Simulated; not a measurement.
# Te2Mo: interstitial B, part 2 of 4

Aim: put interstitial B into a supercell of Te2Mo (P2_1/m host), relax it, and see where its spin, its levels and any extra charge sit.

DFT PBE, scalar-relativistic, plane waves, PAW.

### Step 3. Relaxing the defect cell

Atoms within 3.2 Å of the site are nudged at random by about 0.03 Å, and the nearest get small starting moments, so that symmetry and spin can break.

input.yaml, as its differences from that of step 2:

```diff
@@ -6,4 +6,4 @@
   atoms:
-    - { symbol: Te, position: [0.545466, 0.897733, 0.3516] }
-    - { symbol: Te, position: [0.8788, 0.5644, 0.3516] }
+    - { symbol: Te, position: [0.5393880064, 0.8963561414, 0.3496897934] }
+    - { symbol: Te, position: [0.8805282066, 0.5644210181, 0.3548909355], spin: 0.5 }
     - { symbol: Te, position: [0.212134, 0.231067, 0.3516] }
@@ -24,3 +24,3 @@
     - { symbol: Te, position: [0.814666, 0.282333, 0.8514] }
-    - { symbol: Te, position: [0.0458, 0.8979, 0.3955] }
+    - { symbol: Te, position: [0.0379255049, 0.9007201155, 0.3944422331] }
     - { symbol: Te, position: [0.379134, 0.564567, 0.3955] }
@@ -30,6 +30,6 @@
     - { symbol: Te, position: [0.9542, 0.1021, 0.6045] }
-    - { symbol: Mo, position: [0.7046, 0.9773, 0.5066] }
-    - { symbol: Mo, position: [0.037934, 0.643967, 0.5066] }
+    - { symbol: Mo, position: [0.7061539938, 0.976709731, 0.5034661528] }
+    - { symbol: Mo, position: [0.0415517878, 0.6396402867, 0.5048233079], spin: 0.5 }
     - { symbol: Mo, position: [0.371266, 0.310633, 0.5066] }
-    - { symbol: Mo, position: [0.628734, 0.689367, 0.4934] }
+    - { symbol: Mo, position: [0.6278461767, 0.6891544819, 0.494703637], spin: 0.5 }
     - { symbol: Mo, position: [0.962066, 0.356033, 0.4934] }
@@ -42,2 +42,5 @@
     - { symbol: Mo, position: [0.038866, 0.144433, 0.9926] }
+    - { symbol: B, position: [0.8327067071, 0.7545300609, 0.4156490777], spin: 0.5 }
+magnetization:
+  spin_polarized: true
 basis:
@@ -55,5 +58,10 @@
   stress: false
-  eigenvalues: true
+  eigenvalues: false
   bader: false
-  write_density: true
+  write_density: false
   volumetric_format: npy
+  populations: true
+relax:
+  adjacent_minimum: "off"
+  max_steps: 30
+  f_tol: 0.05
```

Started as:

```bash
$ dft run input.yaml --threads 8 --pin off --max-ram 16384MiB --backend cpu --events-out ev --progress --plain --runs-dir out
```

Standard output:

```text
settings of this run that can trade accuracy for cost: output.eigenvalues: false. Do not mix this run's numbers with those of runs without the same settings; the input reference describes each key
Warning: RAYON_NUM_THREADS=8 ignored (pool sized by the plan → 8); use --threads N
Engine: dft, aarch64-unknown-linux-gnu
Pseudopotentials: kind: paw
Pseudopotential: Te, paw, valence charge 16, recommended cutoff 420 eV (normal), Te.paw
Pseudopotential: Mo, paw, valence charge 14, recommended cutoff 420 eV (normal), Mo.paw
Pseudopotential: B, paw, valence charge 3, recommended cutoff 420 eV (normal), B.paw
Functional definition: PBE
  parameter kappa = 0.804
  parameter beta = 0.06672455060314922
  exchange = pbe_x(kappa = kappa, mu = beta*pi^2/3)
  correlation = pbe_c(beta = beta)
Crystal: 37 atoms, lattice volume = 910.913 Å³
Basis set: ecut = 420 eV, 17775 PW (Γ), exchange–correlation on 100×128×192 points (8 copies of the dense FFT grid, shifted against one another)
Bands: 335, of which v1, the nominal top of the filled ones, is band 278 counted from 1 (277 counted from 0)
Symmetry: 1 space group operations
Space group: P1 (ITA 1), of the structure as read, at distance tolerance 9.7e-5 Å
Magnetic group: BNS 1.1 (UNI 1), of the structure as read, at distance tolerance 9.7e-5 Å
k-points: 2
Non-local potential: Te, projectors of the file, l = 0: 2, l = 1: 2, l = 2: 2, l = 3: 2
Non-local potential: Mo, projectors of the file, l = 0: 3, l = 1: 2, l = 2: 2, l = 3: 1
Non-local potential: B, projectors of the file, l = 0: 2, l = 1: 2, l = 2: 1
PAW form: soft (Blöchl's): semilocal exchange-correlation on the pseudo side does not see the compensation charge
PAW one-centre angular grid: Te, 590 points (default); XC on 64 Gauss nodes
PAW one-centre angular grid: Mo, 590 points (default); XC on 64 Gauss nodes
PAW one-centre angular grid: B, 110 points (default); XC on 64 Gauss nodes
Initial density: superposition of atomic densities (chi_scale 0.1, normalization cell)
Starting moments: Σ|m| = 2 μB on 4 of 37 sites
Initial wavefunctions: pseudopotential atomic-orbital guess
Functional: x = pbe(κ = 0.804, μ = 0.2195149727645171), c = pbe(β = 0.06672455060314922)
SCF iter   1: F=—  HF=-227154.548782 eV  |F-HF|=—  |Δ(HF+E_count)|=         —  Δρ=2.50e-2 (↑2.50e-2 ↓2.45e-2)  dr2=2.86e1  dr2_m=9.66e-2  M=0.000 μB ∫|m|=1.134 μB  β_m=0.30  ethr=3.10e-3  ⟨swp⟩=6.0  Hψ=4949  notcnv=0  defer=22
Mixer restart at iter 1: flushing history
preconditioner: auto → Resta (q_TF=auto, 2.512 Å⁻¹)  ε∞=6.7  [insulator: Δε(μ)=0.238 eV  Ē_g=7.650 eV  σ=0.050 eV  W_gap=1.00  n_scr=240 (ndim 8)  ℏωp=18.2 eV  f_vac=0.013  D(μ)=0.04/eV (n_scr^D=0)  ε∞_Penn≈6.7]
spin=Collinear: Resta preconditioning applied to the charge; magnetization (m = ρ↑ − ρ↓) channel mixes plain (no charge-response kernel on spin).
SCF iter   2: F=—  HF=-227152.828980 eV  |F-HF|=—  |Δ(HF+E_count)|=    1.72e0  Δρ=1.54e-2 (↑1.54e-2 ↓1.53e-2)  dr2=1.32e1  dr2_m=5.14e-2  M=0.007 μB ∫|m|=1.030 μB  β_m=0.49  ethr=3.10e-3  ⟨swp⟩=2.0  Hψ=1653  notcnv=0  defer=197
SCF iter   3: F=—  HF=-227152.838210 eV  |F-HF|=—  |Δ(HF+E_count)|=   9.23e-3  Δρ=7.65e-3 (↑7.26e-3 ↓7.65e-3)  dr2=3.05e0  dr2_m=1.28e-2  M=0.004 μB ∫|m|=0.746 μB  β_m=0.61  ethr=2.37e-3  ⟨swp⟩=2.0  Hψ=1811  notcnv=0  defer=197
SCF iter   4: F=—  HF=-227152.870986 eV  |F-HF|=—  |Δ(HF+E_count)|=   3.28e-2  Δρ=3.93e-3 (↑3.93e-3 ↓3.79e-3)  dr2=1.65e0  dr2_m=1.93e-3  M=0.018 μB ∫|m|=0.510 μB  β_m=0.54  ethr=5.49e-4  ⟨swp⟩=3.0  Hψ=2183  notcnv=0  defer=200
SCF iter   5: F=—  HF=-227152.786329 eV  |F-HF|=—  |Δ(HF+E_count)|=   8.47e-2  Δρ=2.04e-3 (↑2.04e-3 ↓2.01e-3)  dr2=3.55e-1  dr2_m=1.55e-3  M=0.000 μB ∫|m|=0.442 μB  β_m=0.52  ethr=2.97e-4  ⟨swp⟩=3.2  Hψ=1498  notcnv=0  defer=200
SCF iter   6: F=—  HF=-227152.789554 eV  |F-HF|=—  |Δ(HF+E_count)|=   3.23e-3  Δρ=8.86e-4 (↑8.86e-4 ↓8.35e-4)  dr2=5.37e-2  dr2_m=1.00e-3  M=0.000 μB ∫|m|=0.368 μB  β_m=0.68  ethr=6.40e-5  ⟨swp⟩=2.0  Hψ=1380  notcnv=0  defer=200
SCF iter   7: F=—  HF=-227152.809216 eV  |F-HF|=—  |Δ(HF+E_count)|=         —  Δρ=1.01e-3 (↑1.01e-3 ↓8.63e-4)  dr2=7.37e-2  dr2_m=2.20e-3  M=-0.003 μB ∫|m|=0.180 μB  β_m=0.68  ethr=9.67e-6  ⟨swp⟩=2.0  Hψ=1711  notcnv=0  defer=200
SCF iter   8: F=—  HF=-227152.808439 eV  |F-HF|=—  |Δ(HF+E_count)|=   7.77e-4  Δρ=4.12e-4 (↑3.25e-4 ↓4.12e-4)  dr2=1.05e-2  dr2_m=3.82e-4  M=-0.002 μB ∫|m|=0.093 μB  β_m=0.67  ethr=9.67e-6  ⟨swp⟩=2.0  Hψ=1698  notcnv=0  defer=200
SCF iter   9: F=—  HF=-227152.808999 eV  |F-HF|=—  |Δ(HF+E_count)|=   5.60e-4  Δρ=3.19e-4 (↑3.19e-4 ↓3.01e-4)  dr2=8.82e-3  dr2_m=1.69e-4  M=-0.001 μB ∫|m|=0.067 μB  β_m=0.57  ethr=1.89e-6  ⟨swp⟩=2.0  Hψ=1916  notcnv=0  defer=200
SCF iter  10: F=—  HF=-227152.808828 eV  |F-HF|=—  |Δ(HF+E_count)|=   1.71e-4  Δρ=1.79e-4 (↑1.79e-4 ↓1.60e-4)  dr2=2.24e-3  dr2_m=8.41e-5  M=-0.001 μB ∫|m|=0.049 μB  β_m=0.67  ethr=1.59e-6  ⟨swp⟩=1.0  Hψ=1340  notcnv=0  defer=200
SCF iter  11: F=—  HF=-227152.808974 eV  |F-HF|=—  |Δ(HF+E_count)|=   1.46e-4  Δρ=8.83e-5 (↑8.83e-5 ↓8.31e-5)  dr2=6.25e-4  dr2_m=1.53e-5  M=-0.000 μB ∫|m|=0.024 μB  β_m=0.55  ethr=4.04e-7  ⟨swp⟩=2.0  Hψ=1457  notcnv=0  defer=200
SCF iter  12: F=—  HF=-227152.808970 eV  |F-HF|=—  |Δ(HF+E_count)|=   4.23e-6  Δρ=3.81e-5 (↑3.49e-5 ↓3.81e-5)  dr2=1.12e-4  dr2_m=3.29e-6  M=-0.000 μB ∫|m|=0.013 μB  β_m=0.49  ethr=1.13e-7  ⟨swp⟩=2.0  Hψ=1470  notcnv=0  defer=200
SCF iter  13: F=—  HF=-227152.808977 eV  |F-HF|=—  |Δ(HF+E_count)|=   7.40e-6  Δρ=2.45e-5 (↑2.45e-5 ↓1.69e-5)  dr2=3.81e-5  dr2_m=1.34e-6  M=-0.000 μB ∫|m|=0.009 μB  β_m=0.61  ethr=1.13e-8  ⟨swp⟩=2.0  Hψ=3667  notcnv=0
SCF iter  14: F=—  HF=-227152.808980 eV  |F-HF|=—  |Δ(HF+E_count)|=   3.08e-6  Δρ=1.56e-5 (↑9.99e-6 ↓1.56e-5)  dr2=1.48e-5  dr2_m=4.73e-7  M=-0.000 μB ∫|m|=0.005 μB  β_m=0.55  ethr=6.86e-9  ⟨swp⟩=2.8  Hψ=2575  notcnv=0
SCF iter  15: F=-227152.808979 eV  HF=-227152.808981 eV  |F-HF|=2.28e-6  |Δ(HF+E_count)|=   5.90e-7  Δρ=6.37e-6 (↑6.35e-6 ↓6.37e-6)  dr2=2.82e-6  dr2_m=1.27e-7  M=-0.000 μB ∫|m|=0.003 μB  ethr=2.66e-9  ⟨swp⟩=2.2  Hψ=2467  notcnv=0
WARN: the starting moments were not kept: the SCF closed with an absolute magnetisation of 2.8e-3 μB, where they sum to 2 μB in size (4 sites). That is at most 0.1 of that sum. Measured as dr2_m measures the in/out step, that magnetisation stands 2.5e-7 eV from none, at or under the dr2_threshold of 6.3e-5 eV: it is no larger than a step whose dr2_m would equal this threshold. The system may hold no moment; this SCF shows only that its start led to no more than that. To try another start: raise the starting moments (crystal.atoms[].spin, magnetization.per_species, magnetization.initial_magnetization, or on a non-collinear deck that types none of these the spinor_matrix: blocks that start its atoms; where the total moment is fixed, keep their sum and leave initial_magnetization as it is; typed ones take the place of any that the run laid by itself, positive ones on a crystal's lanthanoids without a Hubbard term where scf.initial_density.shell_occupations: [] is typed) or, if the notice of its spin-set hold's release reads "site moments contracting" or "site moments show no strong build", lengthen the hold (scf.mixing.spin_hold: { on: { confirm: 4 } }). Each may lead to a state that holds a moment. A second SCF, from the converged charge density, with the starting moments and any scf.initial_density.shell_occupations laid on it anew, would have followed, and was not run: the deck does not ask for one (magnetization.retry_lost_moments is false, the default). To let it run, set magnetization.retry_lost_moments: true and run the deck again, where that key's refused combinations let it; where memory then withholds it, that run's warning says so.
SCF 1 converged in 15 iterations: F = -227152.808979 eV  dr2 = 2.82e-6
relax step   1: F+E_penalty+E_count = -227152.80897855 eV  Δ(F+E_penalty+E_count) = +0.000e0 eV  max|allowed force component| = 4.739e0 eV/Å  Δτ_max = 0.0000 Å  (15 SCF iters, dr2 threshold 6.25e-5 eV, accepted)
[... from here on, the SCF cycles and remarks between the steps are left out, and one step in 2 is shown ...]
relax step   2: F+E_penalty+E_count = -227154.09606952 eV  Δ(F+E_penalty+E_count) = -1.287e0 eV  max|allowed force component| = 1.608e0 eV/Å  Δτ_max = 0.1947 Å  (10 SCF iters, dr2 threshold 1.00e-4 eV, accepted)
relax step   4: F+E_penalty+E_count = -227154.40499450 eV  Δ(F+E_penalty+E_count) = -6.391e-2 eV  max|allowed force component| = 5.145e-1 eV/Å  Δτ_max = 0.1605 Å  (12 SCF iters, dr2 threshold 8.30e-5 eV, accepted)
relax step   6: F+E_penalty+E_count = -227154.54063212 eV  Δ(F+E_penalty+E_count) = -1.356e-1 eV  max|allowed force component| = 2.040e-1 eV/Å  Δτ_max = 0.0992 Å  (18 SCF iters, accepted)
relax step   8: F+E_penalty+E_count = -227154.61472699 eV  Δ(F+E_penalty+E_count) = -4.114e-2 eV  max|allowed force component| = 2.529e-1 eV/Å  Δτ_max = 0.1078 Å  (14 SCF iters, dr2 threshold 4.08e-6 eV, accepted)
relax step  10: F+E_penalty+E_count = -227154.76803850 eV  Δ(F+E_penalty+E_count) = -1.081e-1 eV  max|allowed force component| = 5.010e-1 eV/Å  Δτ_max = 0.1930 Å  (10 SCF iters, dr2 threshold 1.00e-4 eV, accepted)
relax step  12: F+E_penalty+E_count = -227154.95373242 eV  Δ(F+E_penalty+E_count) = -8.607e-2 eV  max|allowed force component| = 3.389e-1 eV/Å  Δτ_max = 0.2000 Å  (9 SCF iters, dr2 threshold 1.00e-4 eV, accepted)
relax step  14: F+E_penalty+E_count = -227154.98286209 eV  Δ(F+E_penalty+E_count) = -2.913e-2 eV  max|allowed force component| = 1.274e-1 eV/Å  Δτ_max = 0.0519 Å  (17 SCF iters, accepted)
relax step  15: F+E_penalty+E_count = -227154.98817321 eV  Δ(F+E_penalty+E_count) = -5.311e-3 eV  max|allowed force component| = 3.262e-2 eV/Å  Δτ_max = 0.0321 Å  (15 SCF iters, accepted)
SCF converged after 15 iterations
Magnetization: 0.0000 μB (277.5000 up, 277.5000 down)
Absolute magnetization: 0.0000 μB (∫|ρ↑−ρ↓|, with the PAW one-centre terms)
Spin contamination: 0.0000 ħ² per cell (⟨S²⟩ above its minimum at these occupations)
Per-site moments (μB) at R_I (Å): [(-1.7638284809192214e-8, 1.1051417793270035), (-5.2827123255412695e-9, 1.1100527538906382), (-1.401949533709228e-8, 1.1025856937887748), (-2.98570371470158e-8, 0.9380271224631994), (-8.221138273578244e-9, 1.0997571754517654), (-1.9954311449328034e-8, 1.0974680317685637), (-3.8547664197026394e-9, 1.1662077097407302), (-1.6571722462107378e-9, 1.1628348577884313), (5.333485198423993e-10, 1.1634425992093074), (3.892051282663281e-9, 1.1643685722294546), (-1.617834293136627e-9, 1.1630447874542995), (4.471732996577082e-9, 1.1601942070117233), (3.4898446373268538e-9, 1.1113677547936205), (5.80110957255763e-9, 1.1110199894418975), (-9.057686007259676e-10, 1.1126695071767354), (-5.381010173905375e-9, 1.1130063740758847), (2.046258329378299e-9, 1.114489114632936), (-2.3506645410463787e-9, 1.1090952470179762), (-9.024164905374002e-9, 0.8986395986158432), (2.261849738823866e-9, 1.1234198766336165), (-2.470669026788341e-8, 1.1435500519061572), (-8.973927827989992e-9, 1.1524440043949855), (1.3474169979493313e-9, 1.1285389963094539), (-4.716585695396516e-8, 1.1257781413130517), (1.9784732596984918e-7, 0.8660204803669455), (5.951558009090494e-8, 0.8458487521903681), (-7.514441587833509e-8, 1.1150262363408368), (-1.3617904478825933e-7, 0.8931354213547059), (2.287114349434305e-8, 1.1151500245407384), (2.1059267169940337e-7, 1.1025856937887748), (6.713973233425803e-8, 1.1126616780812024), (-8.697793077751438e-8, 1.1110199894418975), (-1.1610926857106287e-7, 1.1126695071767354), (-4.295098057806447e-8, 1.1113677547936205), (8.110281363321852e-8, 1.1135353294534143), (5.497777807756115e-8, 1.1090952470179762), (-8.451065595728413e-9, 0.8458487521903681)]
Free energy (F): -227154.988173 eV
Harris-Foulkes:  -227154.988173 eV  (|F-HF|=6.61e-8)
Internal energy: -227154.988171 eV  (E = F + TS)
E sigma→0 (E₀):  -227154.988172 eV
Entropy (-TS):   -0.000002 eV (-0.000 meV/atom)
Fermi energy:    12.731253 eV
--- Per-component energies (eV) ---
  E_band       = -6912.559846
  E_kinetic    = 9703.517668
  E_local      = -44888.472050  (includes V_loc(G=0)·N_el)
  E_nonlocal   = -5707.783138
  E_hartree    = 25071.740660
  E_xc         = -5228.373857
  E_vxc        = -5301.815018  (∫ρ·V_xc dr)
  E_paw        = -150399.573716  (= ΣΔE_a)
  E_vpaw       = -10861.484255  (= ΣTr[D̂ρ^β])
  E_aug_tail   = -0.003859  (compensation charges beyond the density's cutoff)
  E_ewald      = -55706.039878
  E_smearing   = -0.000002  (= −TS)
  E_closure    = -0.000000  (closes the sum)
  Σ components = -227154.988173   (vs F -227154.988173, Δ=0.00e0)
--- Forces (eV/Å), atoms counted from 1 ---
  atom   1  Te    -0.01552694     0.00452784     0.00053462
  atom   2  Te    -0.00337131    -0.03261528     0.00268981
  atom   3  Te    -0.00235158     0.02548209     0.00712663
  atom   4  Te     0.00767644    -0.00827540    -0.00531804
  atom   5  Te    -0.00244593    -0.00155874     0.00522150
  atom   6  Te    -0.00302926     0.01368302    -0.00477042
  atom   7  Te    -0.00923883    -0.00155574     0.00638685
  atom   8  Te     0.00710025    -0.00011786    -0.00180473
  atom   9  Te     0.00252017     0.00211466     0.00358071
  atom  10  Te     0.00906034     0.00678930    -0.00034787
  atom  11  Te     0.00115150    -0.00536474     0.00434618
  atom  12  Te    -0.01000156     0.00022470     0.01353188
  atom  13  Te    -0.00649099     0.00528892    -0.00552603
  atom  14  Te    -0.00509308    -0.00011347     0.00319741
  atom  15  Te     0.00320495    -0.00554563     0.00205160
  atom  16  Te    -0.00324425    -0.00187778     0.00007378
  atom  17  Te     0.00052554     0.00289052    -0.00458689
  atom  18  Te    -0.00062573     0.00131185    -0.00104531
  atom  19  Te     0.02400907    -0.00681949    -0.01354796
  atom  20  Te    -0.00358284    -0.00712779    -0.01309903
  atom  21  Te     0.00452465    -0.00250547    -0.01093989
  atom  22  Te    -0.02069536     0.00850908     0.00399630
  atom  23  Te    -0.00468593    -0.01743226     0.00216484
  atom  24  Te     0.00279290     0.01352168    -0.01184048
  atom  25  Mo    -0.00516802     0.02921045     0.01200206
  atom  26  Mo     0.00821236     0.00341885    -0.00127041
  atom  27  Mo    -0.00591721     0.02509852    -0.00932055
  atom  28  Mo    -0.01847061    -0.02543235     0.02661643
  atom  29  Mo     0.01708912    -0.00369487     0.01263209
  atom  30  Mo     0.02362917     0.01000163     0.00356643
  atom  31  Mo     0.00469967    -0.00054921    -0.00764591
  atom  32  Mo     0.00129728     0.00593854    -0.00055860
  atom  33  Mo    -0.00611606    -0.01057645     0.00368716
  atom  34  Mo    -0.00249504     0.00054762     0.00039479
  atom  35  Mo     0.00982763     0.00311877    -0.00553565
  atom  36  Mo     0.00217312     0.00084326    -0.00259874
  atom  37  B     -0.00104741    -0.03131475    -0.01404622
  max |Σ_I F_I| component: 1.04e-4 eV/Å
--- Relaxed structure (15 steps of the walk, 13 accepted, 0 SCFs on fresh bases) ---
  F+E_penalty+E_count = -227154.98817321 eV   max|allowed force component| = 3.262e-2 eV/Å
  atoms:
    - { symbol: Te, position: [0.5224515814625804, 0.8968264300167391, 0.35757249868948876] }
    - { symbol: Te, position: [0.9120961218080106, 0.5637675471412321, 0.34346789239818876] }
    - { symbol: Te, position: [0.2154992548662178, 0.2424793740897024, 0.3456042800740683] }
    - { symbol: Te, position: [0.812066206789054, 0.7703264336794496, 0.6468454616286996] }
    - { symbol: Te, position: [0.1100678697841815, 0.4250018753504463, 0.6528104888120204] }
    - { symbol: Te, position: [0.4216166852124838, 0.10467256353408691, 0.6557114895134493] }
    - { symbol: Te, position: [0.6845343567348305, 0.7170421303412933, 0.10317154266726418] }
    - { symbol: Te, position: [0.017684245416961182, 0.38362091020826466, 0.10219071963561512] }
    - { symbol: Te, position: [0.35015290925481407, 0.050772741728177535, 0.10147943179204126] }
    - { symbol: Te, position: [0.6403741306402136, 0.9416914270205665, 0.8918881134187598] }
    - { symbol: Te, position: [0.9731892148209788, 0.6087085673641224, 0.8930268286609122] }
    - { symbol: Te, position: [0.304986794420229, 0.2767397905170093, 0.8926442813024521] }
    - { symbol: Te, position: [0.18978406900485245, 0.7180908793474007, 0.14775796963978718] }
    - { symbol: Te, position: [0.5212150251441574, 0.38325608759449675, 0.14781205026863722] }
    - { symbol: Te, position: [0.8518779214738759, 0.05110132593600202, 0.1474795543353415] }
    - { symbol: Te, position: [0.13572390308843502, 0.9408630864883741, 0.8462721248095256] }
    - { symbol: Te, position: [0.4722324293547349, 0.6096889425306711, 0.8458416886807014] }
    - { symbol: Te, position: [0.8027362651891514, 0.2758493886219915, 0.8460622554299521] }
    - { symbol: Te, position: [0.045016489104249095, 0.9117206961612718, 0.3875491145735025] }
    - { symbol: Te, position: [0.4098018467677149, 0.5568667622309849, 0.38638821543549456] }
    - { symbol: Te, position: [0.7061144661831661, 0.23319233361077546, 0.3925047326554852] }
    - { symbol: Te, position: [0.3178710956308001, 0.7695881704646342, 0.5969700456564015] }
    - { symbol: Te, position: [0.6265979155472315, 0.43158167041691103, 0.607075786078147] }
    - { symbol: Te, position: [0.9345728184855656, 0.10771668705966182, 0.6089076463457804] }
    - { symbol: Mo, position: [0.6614178846599975, 0.9951621425760242, 0.5097468910151365] }
    - { symbol: Mo, position: [0.08929911949702835, 0.6201155774213905, 0.5055643847294542] }
    - { symbol: Mo, position: [0.363872851328606, 0.31336901136393747, 0.508439135326886] }
    - { symbol: Mo, position: [0.6647682680458377, 0.6675787757060552, 0.49096722544055676] }
    - { symbol: Mo, position: [0.961245832957298, 0.3556976978661983, 0.4894323760177697] }
    - { symbol: Mo, position: [0.26173393456981964, 0.04687903704742451, 0.4936981150555476] }
    - { symbol: Mo, position: [0.9605116069518411, 0.8517147381573418, 0.007453145328940816] }
    - { symbol: Mo, position: [0.294848013960861, 0.5182984228705277, 0.007161641173903847] }
    - { symbol: Mo, position: [0.6254171393763545, 0.18551954688107103, 0.006306891609847948] }
    - { symbol: Mo, position: [0.3653432074765597, 0.807208947846381, 0.9870455839482388] }
    - { symbol: Mo, position: [0.6976943421438875, 0.4742466336154256, 0.9875462129804017] }
    - { symbol: Mo, position: [0.028821917421770482, 0.14209116248642067, 0.9867084578114145] }
    - { symbol: B, position: [0.8715286487256494, 0.8018173202075357, 0.4852608644601844] }
--- Löwdin populations: 37 sites ---
  site symbol       q [e]    m [muB]
     0     Te     15.8891    -0.0000
     1     Te     15.8572    -0.0000
     2     Te     15.8630    -0.0000
     3     Te     15.6529    -0.0000
     4     Te     15.8433    -0.0000
     5     Te     15.8548    -0.0000
     6     Te     15.9599    -0.0000
     7     Te     15.9475    -0.0000
     8     Te     15.9616     0.0000
     9     Te     15.9672     0.0000
    10     Te     15.9576    -0.0000
    11     Te     15.9434     0.0000
    12     Te     15.8742     0.0000
    13     Te     15.8640     0.0000
    14     Te     15.8803    -0.0000
    15     Te     15.8788    -0.0000
    16     Te     15.8774     0.0000
    17     Te     15.8581    -0.0000
    18     Te     15.6181    -0.0000
    19     Te     15.8888     0.0000
    20     Te     15.9137    -0.0000
    21     Te     16.0235    -0.0000
    22     Te     15.9143     0.0000
    23     Te     15.9333    -0.0000
    24     Mo     13.9313     0.0000
    25     Mo     13.9228     0.0000
    26     Mo     14.0057    -0.0000
    27     Mo     13.9703    -0.0000
    28     Mo     14.0303     0.0000
    29     Mo     14.0193     0.0000
    30     Mo     13.9927     0.0000
    31     Mo     13.9948    -0.0000
    32     Mo     13.9970    -0.0000
    33     Mo     13.9936    -0.0000
    34     Mo     13.9976     0.0000
    35     Mo     13.9964     0.0000
    36      B      3.6408    -0.0000
  spilling = 0.004118 (of n_electrons = 555.000000)
settings of this run that can trade accuracy for cost: output.eigenvalues: false. Do not mix this run's numbers with those of runs without the same settings; the input reference describes each key
```

Wall time 4.7 min (8 threads of Arm Neoverse V2, shared host); peak memory 4.7 GiB.

```tsv
step	energy from step 1 (eV)	largest force component (eV/Å)
1	0.000	4.739
2	-1.287	1.608
3	-1.532	0.849
4	-1.596	0.515
5	-1.336	0.881
6	-1.732	0.204
7	-1.765	0.161
8	-1.806	0.253
9	-1.851	0.414
10	-1.959	0.501
11	-2.059	0.462
12	-2.145	0.339
13	-2.108	0.759
14	-2.174	0.127
15	-2.179	0.033
```

[end of part 2 of 4]
